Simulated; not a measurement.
Geometry optimisation, DFT PBE-D3(BJ), scalar-relativistic, plane waves, PAW.

Input file:

```yaml
crystal:
  lattice:
    - [9.380792, 0.0, 0.0]
    - [4.690396, 8.124004, 0.0]
    - [0.0, 0.0, 16.787115]
  atoms:
    - { symbol: In, position: [0.0, 0.0, 0.0595695] }
    - { symbol: Sb, position: [0.1666667, 0.1666667, 0.1166027] }
    - { symbol: In, position: [0.0, 0.5, 0.0595695] }
    - { symbol: Sb, position: [0.1666667, 0.6666667, 0.1166027] }
    - { symbol: In, position: [0.5, 0.0, 0.0595695] }
    - { symbol: Sb, position: [0.6666667, 0.1666667, 0.1166027] }
    - { symbol: In, position: [0.5, 0.5, 0.0595695] }
    - { symbol: Sb, position: [0.6666667, 0.6666667, 0.1166027] }
    - { symbol: In, position: [0.6666667, 0.6666667, 0.2877023] }
    - { symbol: Sb, position: [0.8333333, 0.8333333, 0.3447355] }
    - { symbol: In, position: [0.6666667, 0.1666667, 0.2877023] }
    - { symbol: Sb, position: [0.8333333, 0.3333333, 0.3447355] }
    - { symbol: In, position: [0.1666667, 0.6666667, 0.2877023] }
    - { symbol: Sb, position: [0.3333333, 0.8333333, 0.3447355] }
    - { symbol: In, position: [0.1666667, 0.1666667, 0.2877023] }
    - { symbol: Sb, position: [0.3333333, 0.3333333, 0.3447355] }
    - { symbol: "N", position: [0.1633691, 0.9185411, 0.4424295] }
    - { symbol: H, position: [0.2403949, 0.9331607, 0.4781712] }
    - { symbol: H, position: [0.0863434, 0.9039214, 0.4781712] }
basis:
  ecutwfc: 420.0
kpoints:
  mp_grid: { grid: [2, 2, 1] }
hamiltonian:
  xc: pbe
  dispersion: d3bj
  pseudopotentials: { kind: paw, paw: { folder: soft_1 } }
scf:
  occupations: { method: gaussian, width: 0.15 }
  lower_state_search: "off"
relax:
  f_tol: 0.03
  max_steps: 60
  adjacent_minimum: "off"
  constraints: [{ sites: [0, 2, 4, 6] }]
```

Launched with:

```bash
$ dft run input.yaml --threads 4 --pin off --max-ram 10240MiB --backend cpu --events-out ev --progress --plain --runs-dir out
```

Question: Where does it end, and by what steps?

Answer: The run converged. Limits of this set-up: coarse k mesh, thin slab, slab without dipole correction, odd electron count without spin, a typed lattice constant that wasn't relaxed here. After 16 steps the energy has fallen by 1.526 eV; H19 moved furthest, 2.44 Å.

```json
{"step": "0", "energy less start (eV)": "0.0000", "largest force component (eV/Å)": "1.638", "accepted": "yes"}
{"step": "1", "energy less start (eV)": "-0.8386", "largest force component (eV/Å)": "1.028", "accepted": "yes"}
{"step": "2", "energy less start (eV)": "-1.0414", "largest force component (eV/Å)": "1.282", "accepted": "yes"}
{"step": "3", "energy less start (eV)": "-1.2234", "largest force component (eV/Å)": "1.003", "accepted": "yes"}
{"step": "4", "energy less start (eV)": "-1.3457", "largest force component (eV/Å)": "0.440", "accepted": "yes"}
{"step": "5", "energy less start (eV)": "-1.4107", "largest force component (eV/Å)": "0.113", "accepted": "yes"}
{"step": "6", "energy less start (eV)": "-1.4443", "largest force component (eV/Å)": "0.095", "accepted": "yes"}
{"step": "7", "energy less start (eV)": "-1.4649", "largest force component (eV/Å)": "0.181", "accepted": "yes"}
{"step": "8", "energy less start (eV)": "-1.4810", "largest force component (eV/Å)": "0.256", "accepted": "yes"}
{"step": "9", "energy less start (eV)": "-1.4954", "largest force component (eV/Å)": "0.249", "accepted": "yes"}
{"step": "10", "energy less start (eV)": "-1.5065", "largest force component (eV/Å)": "0.214", "accepted": "yes"}
{"step": "11", "energy less start (eV)": "-1.5156", "largest force component (eV/Å)": "0.206", "accepted": "yes"}
{"step": "12", "energy less start (eV)": "-1.5206", "largest force component (eV/Å)": "0.251", "accepted": "yes"}
{"step": "13", "energy less start (eV)": "-1.5237", "largest force component (eV/Å)": "0.216", "accepted": "yes"}
{"step": "14", "energy less start (eV)": "-1.5253", "largest force component (eV/Å)": "0.168", "accepted": "yes"}
{"step": "15", "energy less start (eV)": "-1.5262", "largest force component (eV/Å)": "0.069", "accepted": "yes"}
{"step": "16", "energy less start (eV)": "-1.5264", "largest force component (eV/Å)": "0.022", "accepted": "yes"}
```

```xyz
19
Lattice="9.3808 0.0000 0.0000 4.6904 8.1240 0.0000 0.0000 0.0000 16.7871" Properties=species:S:1:pos:R:3
In 0.000 0.000 1.000
Sb 2.344 1.346 1.689
In 2.345 4.062 1.000
Sb 4.696 5.420 1.689
In 4.690 0.000 1.000
Sb 7.035 1.354 1.591
In 7.036 4.062 1.000
Sb 9.375 5.419 1.642
In 9.476 5.357 4.620
Sb 11.680 6.821 5.641
In 7.015 1.362 4.604
Sb 9.311 2.716 5.640
In 4.518 5.354 4.682
Sb 7.002 6.784 5.130
In 2.310 1.527 4.681
Sb 4.704 2.696 5.642
N 6.904 6.841 7.225
H 7.751 7.300 7.576
H 6.946 5.879 7.576
```

Whether the end is a true minimum wasn't checked by a vibrational analysis.

The run took 45 s on 4 threads of AMD EPYC 9R45 96-Core Processor (Zen 5), on a shared host, peak memory 3.2 GiB.
